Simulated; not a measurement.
# BeSe: stress in a strained cell

Aim: deform BeSe (equal xx and yy strain of -1 %) and compute stress, forces and field gradients with LAPW, PAW and all-electron datasets made for the crystal.

Computed with an electronic-structure code (DFT PBEsol, scalar-relativistic, unless a step's input says otherwise).

**1. The starting structure**

Symmetry: F-43m, No. 216, cubic system. The conventional cell has a = 5.070 Å, b = 5.070 Å, c = 5.070 Å, α = 90.00°, β = 90.00°, γ = 90.00°. Be (site symmetry -43m) has 4 Se at 2.20 Å as nearest neighbours. Se (site symmetry -43m) has 4 Be at 2.20 Å as nearest neighbours.

Structure file:

```
Be Se
1.0
     0.00000    2.53500    2.53500
     2.53500    0.00000    2.53500
     2.53500    2.53500    0.00000
Be Se
1 1
Direct
  0.00000 0.00000 0.00000
  0.75000 0.75000 0.75000
```

Atoms are numbered in the order of the input: Be1, Se2.

**2. After the deformation**

Space group F-43m before, I-4m2 after.

**3. All-electron LAPW**

File input.yaml:

```yaml
crystal:
  lattice:
    - [0.0, 2.50965, 2.535]
    - [2.50965, 0.0, 2.535]
    - [2.50965, 2.50965, 0.0]
  atoms:
    - { symbol: Be, position: [0.0, 0.0, 0.0] }
    - { symbol: Se, position: [0.75, 0.75, 0.75] }
kpoints:
  mp_grid: { grid: [10, 10, 10] }
  band_path:
    path:
      - [0.0, 0.0, 0.0]
      - [0.5, 0.0, 0.5]
      - [0.75, 0.25, 0.5]
      - [0.5, 0.5, 0.5]
      - [0.0, 0.0, 0.0]
      - [0.5, 0.5, 0.0]
      - [0.6274875, 0.6274875, 0.254975]
      - [0.3725125, 0.3725125, 0.745025]
      - [0.0, 0.0, 0.0]
    npoints: 5
scf:
  occupations: { method: fermi_dirac, width: 0.03 }
hamiltonian:
  xc: pbesol
  pseudopotentials: { kind: all_electron, lapw: { basis_error: 0.0005 } }
output:
  forces: true
  stress: true
  eigenvalues: true
```

Run with:

```
dft run input.yaml --threads 1 --pin off --max-ram 3072MiB --backend cpu --events-out ev --progress --plain --runs-dir out
```

What it wrote, shortened:

```text
LAPW: plane waves up to 8.718 Å⁻¹, error target 5.0e-4 eV per atom; small_component_spin mean_spin; Be in spheres of 0.904 Å, 4 of its electrons in bands, Dirac shells []; Se in spheres of 1.277 Å, 24 of its electrons in bands, Dirac shells []
[...]
Pseudopotentials: kind: all_electron
Pseudopotential: Be, LAPW, valence charge 4, Koelling and Harmon's equation, gaussian nucleus
Pseudopotential: Se, LAPW, valence charge 24, Koelling and Harmon's equation, gaussian nucleus
Functional definition: PBEsol
[...]
Crystal: 2 atoms, lattice volume = 31.933 Å³
Basis set: ecut = 289.5644247351222 eV, 339 PW (Γ), exchange–correlation at level 2
Bands: 18, of which v1, the nominal top of the filled ones, is band 14 counted from 1 (13 counted from 0)
Symmetry: 8 space group operations
Space group: I-4m2 (ITA 119), of the structure as read, at distance tolerance 3.2e-5 Å
k-points: 102 of 1000 (time reversal used)
[...]
SCF iter   1: F=—  HF=-66482.053024 eV  |F-HF|=—  |Δ(HF+E_count)|=         —  Δρ=3.53e-2  dr2=4.76e-1  ethr=1.69e-3  ⟨swp⟩=2.0  Hψ=12314  notcnv=0
[...]
the basis was enlarged: its passes take 131.9 KiB over the memory plan, 1 of 1 planned eigensolver slots
[...]
SCF iter   6: F=-66481.893524 eV  HF=-66481.893524 eV  |F-HF|=1.38e-8  |Δ(HF+E_count)|=   3.02e-7  Δρ=7.55e-6  dr2=1.01e-8  ethr=8.75e-10  ⟨swp⟩=3.0  Hψ=5508  notcnv=0
[...]
NSCF: frozen V_eff on 41 k-points
SCF converged after 6 iterations
Free energy (F): -66481.893524 eV
[...]
E sigma→0 (E₀):  -66481.893524 eV
Fermi energy:    9.493717 eV
[...]
--- Forces (eV/Å), atoms counted from 1 ---
  atom   1  Be    -0.00000000    -0.00000000    -0.00000000
  atom   2  Se     0.00000000     0.00000000     0.00000000
[...]
--- Stress (GPa, compression-positive) ---
        5.088194       0.000000       0.000000
        0.000000       5.088194       0.000000
        0.000000       0.000000       4.264390
  P = ⅓ Tr σ = 4.8136 GPa (48.136 kbar)
--- Band table (eV; the first three rows and the last of 102) ---
  k-point 0: bands = ["-198.3882", "-138.0552", "-138.0538", "-138.0538", "-90.4363", "-38.5051", "-38.5051", "-38.5039", "-38.4976", "-38.4960", "-5.9339", "8.2867", "8.3452", "8.3452", "13.0223", "13.2951", "13.2951", "13.3138"]
[...]
```

Run time: 26 s. Hardware: 1 thread of Arm Neoverse V1, shared host; peak memory 0.34 GiB.

This run gives: pressure 4.81 GPa; gap 2.29 eV, indirect from Γ to X.

**4. PAW with frozen cores**

File input.yaml:

```yaml
crystal:
  lattice:
    - [0.0, 2.50965, 2.535]
    - [2.50965, 0.0, 2.535]
    - [2.50965, 2.50965, 0.0]
  atoms:
    - { symbol: Be, position: [0.0, 0.0, 0.0] }
    - { symbol: Se, position: [0.75, 0.75, 0.75] }
kpoints:
  mp_grid: { grid: [10, 10, 10] }
scf:
  occupations: { method: fermi_dirac, width: 0.03 }
hamiltonian:
  xc: pbesol
  pseudopotentials: { kind: paw }
output:
  forces: true
  stress: true
  eigenvalues: true
  efg: { contact_densities: true }
  write_density: true
  write_potential: true
  elf: true
  volumetric_format: npy
```

Run with:

```
dft run input.yaml --threads 1 --pin off --max-ram 3072MiB --backend cpu --events-out ev --progress --plain --runs-dir out
```

What it wrote, shortened:

```text
[...]
Pseudopotentials: kind: paw
Pseudopotential: Be, paw, valence charge 2, recommended cutoff 420 eV (normal)
Pseudopotential: Se, paw, valence charge 16, recommended cutoff 420 eV (normal)
[... 1 set-up line as earlier in the session ...]
[...]
Crystal: 2 atoms, lattice volume = 31.933 Å³
Basis set: ecut = 420 eV, 609 PW (Γ), exchange–correlation on 48×48×48 points (8 copies of the dense FFT grid, shifted against one another)
Bands: 13, of which v1, the nominal top of the filled ones, is band 9 counted from 1 (8 counted from 0)
[... 2 set-up lines as earlier in the session ...]
k-points: 102 of 1000 (time reversal used)
[...]
SCF iter   1: F=—  HF=-5516.136628 eV  |F-HF|=—  |Δ(HF+E_count)|=         —  Δρ=2.29e-3  dr2=2.35e-3  ethr=1.77e-3  ⟨swp⟩=6.2  Hψ=8121  notcnv=0
[...]
Fermi energy:    8.918857 eV
[...]
--- Forces (eV/Å), atoms counted from 1 ---
  atom   1  Be    -0.00000000     0.00000000     0.00000000
  atom   2  Se    -0.00000000     0.00000000     0.00000000
[...]
--- Stress (GPa, compression-positive) ---
        5.110048      -0.000000      -0.000000
       -0.000000       5.110048       0.000000
       -0.000000       0.000000       4.287159
  P = ⅓ Tr σ = 4.8358 GPa (48.358 kbar)
--- PAW observables at the nuclei: V_zz in 10²¹ V/m², potentials from the cell's mean, atoms counted from 1 ---
  atom   1  Be V_zz =    -0.010256   η = 0.0000   by run symmetry: allowed
            electrostatic potential = -242.619616 V   contact ρ = 235.749220 e/Å³
  atom   2  Se V_zz =    +0.424599   η = 0.0000   by run symmetry: allowed
            electrostatic potential = -4709.882877 V   contact ρ = 262381.095169 e/Å³
--- Band table (eV; the first three rows and the last of 102) ---
  k-point 0: bands = ["-39.0885", "-39.0885", "-39.0872", "-39.0810", "-39.0793", "-6.5098", "7.7115", "7.7701", "7.7701", "12.4454", "12.7195", "12.7195", "12.7382"]
[...]
```

Run time: 6.2 s. Hardware: 1 thread of Arm Neoverse V1, shared host; peak memory 0.37 GiB.

This run gives: pressure 4.84 GPa; gap on the k mesh 2.30 eV; Vzz Be1 -0.01 (η = 0.00), Se2 0.42 (η = 0.00) (10²¹ V/m²).

The fields are shown in the conventional cell of this run's space group, carried over from its grid by interpolation.

Density in a lattice plane of the grid's cell (edges 3.55 and 5.07 Å, at 0.000 of the third edge), which holds Be and Se.

Ten even steps from ' ' (0.02 e/Å³) to '@' (37.78 e/Å³):
```
                                
                                
              ......            
            ..==**==..          
            ::##@@##::          
            ..==**==..          
              ......            
                                
                                
                                
                                
                                
                                
                                
                                
                                
                                
                                
                                
                                
```
Columns run along the first of these edges and rows up along the second, over one cell in 16 and 20 even steps from the bottom left corner. Atoms in the plane (fractional): Be at (0.00, 0.00), Se at (0.50, 0.75).

ELF in the same plane.

Ten even steps from '0' (0.00) to '9' (0.89):
```
0037998888899730
0279999888999972
2489998767899984
3579986323689975
2368885202588863
1257886323688752
0136787666787631
0024678888876420
0012467888764210
0001246676642100
0000012343210000
0000000111000000
0000000000000000
1110000000000011
2211000000000112
3321100000001123
2222110000011222
0111111111111111
0001344444443100
0003677777776300
```
Columns run along the first of these edges and rows up along the second, over one cell in 16 and 20 even steps from the bottom left corner. Atoms in the plane (fractional): Be at (0.00, 0.00), Se at (0.50, 0.75).

Both are smooth fields of the valence electrons: close to the nuclei they are not physical.

Outside the cores ELF peaks at 0.90 on the Be–Se line, 1.0 Å from Be.

**5. All-electron PAW on datasets made for the crystal**

Changes to input.yaml since step 4:

```diff
@@ -14,3 +14,3 @@
   xc: pbesol
-  pseudopotentials: { kind: paw }
+  pseudopotentials: { kind: all_electron, datasets: crystal }
 output:
@@ -20,5 +20 @@
   efg: { contact_densities: true }
-  write_density: true
-  write_potential: true
-  elf: true
-  volumetric_format: npy
```

Run with:

```
dft run input.yaml --threads 1 --pin off --max-ram 3072MiB --backend cpu --events-out ev --progress --plain --runs-dir out
```

What it wrote, shortened:

```text
[...]
[... 1 set-up line as earlier in the session ...]
Pseudopotential: Be, paw, valence charge 2, recommended cutoff 220 eV (normal), Koelling and Harmon's equation, gaussian nucleus
Pseudopotential: Se, paw, valence charge 16, recommended cutoff 220 eV (normal), Koelling and Harmon's equation, gaussian nucleus
[... 1 set-up line as earlier in the session ...]
[...]
Crystal: 2 atoms, lattice volume = 31.933 Å³
Basis set: ecut = 220 eV, 259 PW (Γ), exchange–correlation on 40×40×40 points (8 copies of the dense FFT grid, shifted against one another)
Bands: 8, of which v1, the nominal top of the filled ones, is band 4 counted from 1 (3 counted from 0)
[... 2 set-up lines as earlier in the session ...]
k-points: 102 of 1000 (time reversal used)
[...]
--- Forces (eV/Å), atoms counted from 1 ---
  atom   1  Be    -0.00000000    -0.00000000     0.00000000
  atom   2  Se    -0.00000000     0.00000000     0.00000000
[...]
--- Stress (GPa, compression-positive) ---
        5.084262      -0.000000      -0.000000
       -0.000000       5.084262       0.000000
        0.000000       0.000000       4.260564
  P = ⅓ Tr σ = 4.8097 GPa (48.097 kbar)
  It holds what live shells' own plane waves past their cutoff add
--- PAW observables at the nuclei: V_zz in 10²¹ V/m², potentials from the cell's mean, atoms counted from 1 ---
  atom   1  Be V_zz =    -0.010433   η = 0.0000   by run symmetry: allowed
            electrostatic potential = -241.950416 V   contact ρ = 235.782038 e/Å³
  atom   2  Se V_zz =    +0.436901   η = 0.0000   by run symmetry: allowed
            electrostatic potential = -4708.210965 V   contact ρ = 262449.068412 e/Å³
--- Band table (eV; the first three rows and the last of 102) ---
  k-point 0: bands = ["-5.9337", "8.2868", "8.3453", "8.3453", "13.0226", "13.2951"]
[...]
```

Wall time 7.5 s (1 thread of Arm Neoverse V1, shared host); peak memory 0.43 GiB.

Read from it: pressure 4.81 GPa; gap on the k mesh 2.29 eV; Vzz Be1 -0.01 (η = 0.00), Se2 0.44 (η = 0.00) (10²¹ V/m²).

**6. Side by side**

Stress (GPa, compression positive):

| method | xx | yy | zz | yz | xz | xy |
| --- | --- | --- | --- | --- | --- | --- |
| LAPW | 5.09 | 5.09 | 4.26 | 0.00 | 0.00 | 0.00 |
| PAW | 5.11 | 5.11 | 4.29 | 0.00 | 0.00 | 0.00 |
| crystal datasets | 5.08 | 5.08 | 4.26 | 0.00 | 0.00 | 0.00 |

| method | pressure (GPa) | gap on the k mesh (eV) | Vzz Be1 (10²¹ V/m²) | Vzz Se2 (10²¹ V/m²) | SCF cycles, all passes |
| --- | --- | --- | --- | --- | --- |
| LAPW | 4.81 | 2.29 | – | – | 6 |
| PAW | 4.84 | 2.30 | -0.01 | 0.42 | 6 |
| crystal datasets | 4.81 | 2.29 | -0.01 | 0.44 | 7 |

**7. Outcome**

| quantity | value |
| --- | --- |
| pressure | LAPW 4.81, PAW 4.84, crystal datasets 4.81 GPa |
| largest shear or deviatoric stress (LAPW) | 0.55 GPa |

**Reading.** The largest part of the stress beyond the pressure is 0.55 GPa in size, in the zz component; the atoms are carried along and not relaxed. No run of the undeformed cell stands beside it, so the pressure holds what the given cell had before the change. PAW: stress within 0.02 GPa of LAPW. Crystal datasets: stress within 0.01 GPa of LAPW.
